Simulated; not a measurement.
# CrO2: what a guessed cell relaxes into, part 4 of 4

Aim: relax a trial structure of CrO2 and see where it ends.

DFT PBE+D3(BJ), scalar-relativistic, plane waves, PAW.

## 5. Changed: ecutwfc 22.0 Ry

Contents of input.yaml:

```yaml
crystal:
  lattice:
    - [3.1750635217, 0.0, 0.0]
    - [0.0, 3.1750635217, 0.0]
    - [0.0, 0.0, 5.6788323764]
  atoms:
    - { symbol: Cr, position: [0.0, 0.0, 0.0], spin: 1.61 }
    - { symbol: O, position: [0.0, 0.0, 0.287531192], spin: -0.27 }
    - { symbol: O, position: [0.0, 0.0, 0.712468808], spin: -0.27 }
basis:
  ecutwfc: "22.0 Ry"
kpoints:
  mp_grid: { grid: [14, 14, 8] }
hamiltonian:
  xc: pbe
  dispersion: d3bj
scf:
  occupations: { method: gaussian, width: 0.1 }
output:
  forces: true
  eigenvalues: true
  stress: true
magnetization:
  spin_polarized: true
```

Started as:

```bash
> dft run input.yaml --threads 1 --pin off --max-ram 2560MiB --backend cpu --events-out ev --progress --plain --runs-dir out
```

Output:

```text
Warning: basis.ecutwfc = 299.325248705868 eV is below the records' recommended 420 eV, and the density's cutoff is lower with it unless basis.ecutrho_ratio is high enough to keep the records' density cutoff: compare with a run at a higher cutoff
Warning: RAYON_NUM_THREADS=1 ignored (pool sized by the plan → 1); use --threads N
Engine: dft, x86_64-unknown-linux-gnu
Pseudopotentials: kind: paw
Pseudopotential: Cr, paw, valence charge 14, recommended cutoff 420 eV (normal), Cr.paw
Pseudopotential: O, paw, valence charge 6, recommended cutoff 420 eV (normal), O.paw
Functional definition: PBE
  parameter kappa = 0.804
  parameter beta = 0.06672455060314922
  exchange = pbe_x(kappa = kappa, mu = beta*pi^2/3)
  correlation = pbe_c(beta = beta)
Crystal: 3 atoms, lattice volume = 57.248 Å³
Basis set: ecut = 299.325248705868 eV, 669 PW (Γ), exchange–correlation on 36×36×72 points (8 copies of the dense FFT grid, shifted against one another)
Bands: 19, of which v1, the nominal top of the filled ones, is band 13 counted from 1 (12 counted from 0)
Symmetry: 16 space group operations
Space group: P4/mmm (ITA 123), of the structure as read, at distance tolerance 3.9e-5 Å
Magnetic group: BNS 123.339 (UNI 999), of the structure as read, at distance tolerance 3.9e-5 Å
k-points: 180 of 1568
Non-local potential: Cr, projectors of the file, l = 0: 3, l = 1: 2, l = 2: 3, l = 3: 1
Non-local potential: O, projectors of the file, l = 0: 2, l = 1: 2, l = 2: 1
PAW form: soft (Blöchl's): semilocal exchange-correlation on the pseudo side does not see the compensation charge
PAW one-centre angular grid: Cr, 590 points (default); XC on 64 Gauss nodes
PAW one-centre angular grid: O, 110 points (default); XC on 64 Gauss nodes
Initial density: superposition of atomic densities (chi_scale 0.1, normalization cell, long waves kept (reshape's long-wave potential 0.57 eV rms))
Starting moments: Σ|m| = 2.15 μB on 3 of 3 sites
Initial wavefunctions: pseudopotential atomic-orbital guess
Functional: x = pbe(κ = 0.804, μ = 0.2195149727645171), c = pbe(β = 0.06672455060314922)
SCF iter   1: F=—  HF=-4507.977248 eV  |F-HF|=—  |Δ(HF+E_count)|=         —  Δρ=6.71e-2 (↑6.71e-2 ↓4.99e-2)  dr2=8.34e0  dr2_m=5.77e-1  M=1.728 μB ∫|m|=2.194 μB  β_m=0.30  ethr=3.10e-3  ⟨swp⟩=5.0  Hψ=28782  notcnv=0
Mixer restart at iter 1: flushing history
preconditioner: auto → none  [metal: Δε(μ)=0.006 eV  Ē_g=9.375 eV  σ=0.100 eV  W_gap=0.03  n_scr=16 (ndim 8)  ℏωp=20.8 eV  f_vac=0.153  D(μ)=1.67/eV (n_scr^D=16)  sad-step TF]
SCF iter   2: F=—  HF=-4506.590664 eV  |F-HF|=—  |Δ(HF+E_count)|=    1.39e0  Δρ=3.91e-2 (↑3.91e-2 ↓2.78e-2)  dr2=2.72e0  dr2_m=3.30e-1  M=1.771 μB ∫|m|=2.352 μB  β_m=0.47  ethr=3.10e-3  ⟨swp⟩=2.4  Hψ=14202  notcnv=0  defer=408
preconditioner: auto → Kerker (q_TF=auto, 2.392 Å⁻¹)  [metal: Δε(μ)=0.001 eV  Ē_g=9.600 eV  σ=0.100 eV  W_gap=0.00  n_scr=16 (ndim 8)  ℏωp=20.8 eV  f_vac=0.149  D(μ)=2.05/eV (n_scr^D=16)]
spin=Collinear: Kerker preconditioning applied to the charge; magnetization (m = ρ↑ − ρ↓) channel mixes plain (no charge-response kernel on spin).
SCF iter   3: F=—  HF=-4506.657247 eV  |F-HF|=—  |Δ(HF+E_count)|=   6.66e-2  Δρ=3.10e-2 (↑1.38e-2 ↓3.10e-2)  dr2=4.73e-1  dr2_m=1.99e-1  M=1.658 μB ∫|m|=2.964 μB  β_m=0.73  ethr=3.10e-3  ⟨swp⟩=2.1  Hψ=11858  notcnv=0  defer=393
SCF iter   4: F=—  HF=-4507.370702 eV  |F-HF|=—  |Δ(HF+E_count)|=   7.13e-1  Δρ=9.13e-3 (↑8.76e-3 ↓9.13e-3)  dr2=1.80e-1  dr2_m=1.64e-3  M=1.688 μB ∫|m|=3.066 μB  β_m=0.75  ethr=1.82e-3  ⟨swp⟩=2.0  Hψ=13724  notcnv=0  defer=420
SCF iter   5: F=—  HF=-4507.412496 eV  |F-HF|=—  |Δ(HF+E_count)|=   4.18e-2  Δρ=4.74e-3 (↑3.80e-3 ↓4.74e-3)  dr2=1.63e-2  dr2_m=5.33e-3  M=1.730 μB ∫|m|=3.157 μB  β_m=0.88  ethr=6.91e-4  ⟨swp⟩=2.6  Hψ=13391  notcnv=0  defer=417
SCF iter   6: F=—  HF=-4507.416649 eV  |F-HF|=—  |Δ(HF+E_count)|=   4.15e-3  Δρ=1.06e-3 (↑9.11e-4 ↓1.06e-3)  dr2=2.89e-3  dr2_m=1.97e-5  M=1.737 μB ∫|m|=3.174 μB  β_m=0.94  ethr=6.27e-5  ⟨swp⟩=1.8  Hψ=9257  notcnv=0  defer=421
SCF iter   7: F=—  HF=-4507.421651 eV  |F-HF|=—  |Δ(HF+E_count)|=   5.00e-3  Δρ=8.74e-4 (↑8.74e-4 ↓6.28e-4)  dr2=2.07e-3  dr2_m=4.74e-5  M=1.742 μB ∫|m|=3.189 μB  β_m=0.97  ethr=1.11e-5  ⟨swp⟩=2.0  Hψ=8791  notcnv=0  defer=421
SCF iter   8: F=—  HF=-4507.423063 eV  |F-HF|=—  |Δ(HF+E_count)|=   1.41e-3  Δρ=6.76e-4 (↑6.76e-4 ↓2.51e-4)  dr2=2.92e-4  dr2_m=6.73e-5  M=1.745 μB ∫|m|=3.187 μB  β_m=0.98  ethr=7.95e-6  ⟨swp⟩=2.1  Hψ=9674  notcnv=0  defer=421
SCF iter   9: F=—  HF=-4507.423073 eV  |F-HF|=—  |Δ(HF+E_count)|=   1.05e-5  Δρ=2.20e-4 (↑1.39e-4 ↓2.20e-4)  dr2=4.41e-5  dr2_m=1.20e-5  M=1.746 μB ∫|m|=3.188 μB  β_m=0.99  ethr=1.12e-6  ⟨swp⟩=2.4  Hψ=9848  notcnv=0  defer=421
SCF iter  10: F=—  HF=-4507.423474 eV  |F-HF|=—  |Δ(HF+E_count)|=   4.01e-4  Δρ=1.47e-4 (↑5.32e-5 ↓1.47e-4)  dr2=2.52e-5  dr2_m=2.97e-6  M=1.746 μB ∫|m|=3.188 μB  β_m=0.97  ethr=1.69e-7  ⟨swp⟩=2.1  Hψ=11101  notcnv=0  defer=421
SCF iter  11: F=—  HF=-4507.423472 eV  |F-HF|=—  |Δ(HF+E_count)|=   1.76e-6  Δρ=1.95e-5 (↑1.95e-5 ↓1.45e-5)  dr2=6.47e-7  dr2_m=1.89e-8  M=1.746 μB ∫|m|=3.187 μB  β_m=0.98  ethr=9.71e-8  ⟨swp⟩=2.0  Hψ=8793  notcnv=0  defer=421
SCF iter  12: F=—  HF=-4507.423473 eV  |F-HF|=—  |Δ(HF+E_count)|=   5.09e-7  Δρ=8.85e-6 (↑7.88e-6 ↓8.85e-6)  dr2=1.24e-7  dr2_m=1.32e-8  M=1.746 μB ∫|m|=3.186 μB  β_m=0.99  ethr=2.49e-9  ⟨swp⟩=2.0  Hψ=9941  notcnv=0  defer=421
SCF iter  13: F=—  HF=-4507.423473 eV  |F-HF|=—  |Δ(HF+E_count)|=   1.49e-7  Δρ=2.71e-6 (↑2.35e-6 ↓2.71e-6)  dr2=1.60e-8  dr2_m=3.94e-10  M=1.746 μB ∫|m|=3.186 μB  β_m=1.00  ethr=4.79e-10  ⟨swp⟩=2.0  Hψ=9528  notcnv=0  defer=421
SCF iter  14: F=-4507.423473 eV  HF=-4507.423473 eV  |F-HF|=2.45e-8  |Δ(HF+E_count)|=   2.95e-8  Δρ=4.08e-6 (↑4.08e-6 ↓2.05e-6)  dr2=2.88e-8  dr2_m=6.75e-10  M=1.746 μB ∫|m|=3.186 μB  ethr=6.14e-11  ⟨swp⟩=5.8  Hψ=23919  notcnv=0
SCF 1 converged in 14 iterations: F = -4507.423473 eV  dr2 = 2.88e-8
SCF converged after 14 iterations
Magnetization: 1.7455 μB (13.8728 up, 12.1272 down)
Absolute magnetization: 3.1861 μB (∫|ρ↑−ρ↓|, with the PAW one-centre terms)
Spin contamination: 0.4427 ħ² per cell (⟨S²⟩ above its minimum at these occupations)
Per-site moments (μB) at R_I (Å): [(1.5045140029381825, 0.6735470949712249), (-0.2924620626368792, 0.6735470949712249), (-0.29246206263687946, 0.6735470949712249)]
Free energy (F): -4507.423473 eV
Harris-Foulkes:  -4507.423473 eV  (|F-HF|=2.45e-8)
Internal energy: -4507.419905 eV  (E = F + TS)
E sigma→0 (E₀):  -4507.421689 eV
Entropy (-TS):   -0.003568 eV (-1.189 meV/atom)
Fermi energy:    1.713288 eV
--- Per-component energies (eV) ---
  E_band       = -456.613862
  E_kinetic    = 689.126415
  E_local      = -3413.479041  (includes V_loc(G=0)·N_el)
  E_nonlocal   = 173.356454
  E_hartree    = 1383.820232
  E_xc         = -283.201636
  E_vxc        = -360.667646  (∫ρ·V_xc dr)
  E_paw        = -1510.700088  (= ΣΔE_a)
  E_vpaw       = -312.605752  (= ΣTr[D̂ρ^β])
  E_aug_tail   = 0.021210  (compensation charges beyond the density's cutoff)
  E_ewald      = -1545.950074
  E_disp       = -0.413377  (pairwise vdW)
  E_smearing   = -0.003568  (= −TS)
  E_closure    = -0.000000  (closes the sum)
  Σ components = -4507.423473   (vs F -4507.423473, Δ=0.00e0)
--- Forces (eV/Å), atoms counted from 1 ---
  atom   1  Cr    -0.00000000     0.00000000     0.00000000
  atom   2  O      0.00000000     0.00000000     0.14449248
  atom   3  O      0.00000000     0.00000000    -0.14449248
  max |Σ_I F_I| component: 1.97e-31 eV/Å
--- Stress (GPa, compression-positive) ---
       -0.068464       0.000000       0.000000
        0.000000      -0.068464       0.000000
        0.000000       0.000000       0.862763
  P = ⅓ Tr σ = 0.2419 GPa (2.419 kbar)
--- Band table (eV; the first three rows and the last of 360) ---
  k-point 0 ↑: bands = ["-71.0796", "-42.4962", "-42.4081", "-42.4081", "-15.6388", "-14.0432", "-2.9820", "-1.1672", "-1.1672", "-0.6900", "-0.0523", "0.7856", "0.7856", "1.2828", "2.0961", "4.4461", "4.4461", "8.7341", "10.1558"]
  k-point 1 ↑: bands = ["-71.0796", "-42.4978", "-42.4087", "-42.4087", "-15.6049", "-14.0989", "-2.8612", "-1.1873", "-1.1873", "-0.6782", "-0.0541", "0.8218", "0.8218", "1.2821", "1.8162", "4.3889", "4.3889", "8.7929", "10.1058"]
  k-point 2 ↑: bands = ["-71.0796", "-42.4990", "-42.4080", "-42.4080", "-15.5102", "-14.2346", "-2.5051", "-1.2423", "-1.2423", "-0.6377", "-0.0460", "0.9272", "0.9272", "1.2689", "1.2796", "4.3369", "4.3369", "8.8792", "10.0593"]
  k-point 179 ↓: bands = ["-68.8720", "-41.3644", "-39.7562", "-39.7562", "-15.5288", "-14.7027", "-1.9389", "-1.9389", "-1.5312", "-0.3756", "-0.3756", "-0.3098", "2.4466", "4.5115", "4.6947", "4.6947", "6.9670", "9.6135", "9.6135"]
```

Run time: 19 s. Hardware: 1 thread of Intel Xeon at 2.70GHz, shared host; peak memory 0.49 GiB.

```csv
run,ending,energy change,pressure (GPa),gap (eV),abs. moment (μB),force (eV/Å),cycles,time
step 4,converged,0,0.0,0.00,3.20,0.00,-,3.7 min
variant,converged,+386.1 meV/atom,0.2,0.00,3.19,0.14,14,19 s
```

Changing the cutoff moves the energy by +386.1 meV/atom, and the largest force goes from 0.00 to 0.14 eV/Å. The lower cutoff gives the higher energy: the smaller basis describes the state less well. The log warns that the cutoff is under what these potentials recommend, so the shift is basis error. These settings are too coarse to quote as the system's properties.

## 6. Outcome

The summary covers parts 1 to 4. Changes of volume or cell count from the first structure of part 1.

| quantity | value |
| --- | --- |
| symmetry at the end (tolerance 0.05 Å) | space group P4/mmm (No. 123) |
| conventional cell | a = 3.175 Å, b = 3.175 Å, c = 5.679 Å, α = 90.00°, β = 90.00°, γ = 90.00° |
| volume | 19.08 Å³/atom |
| energy over the elements (uncorrected; H, N, O, F and Cl as molecules) | -0.13 eV/atom |
| gap on the mesh | none (metal) |
| total moment | 1.75 μB/cell |

What this shows: The space group P4/mmm (No. 123) is kept, and the volume per atom shrinks by 13.6 % from the first guess. A negative formation energy is needed for stability but isn't enough; other structures and compounds were not set against it here. No finished test with a distortion of lower symmetry is shown, so the end may be a saddle point. Other magnetic orders were not searched.
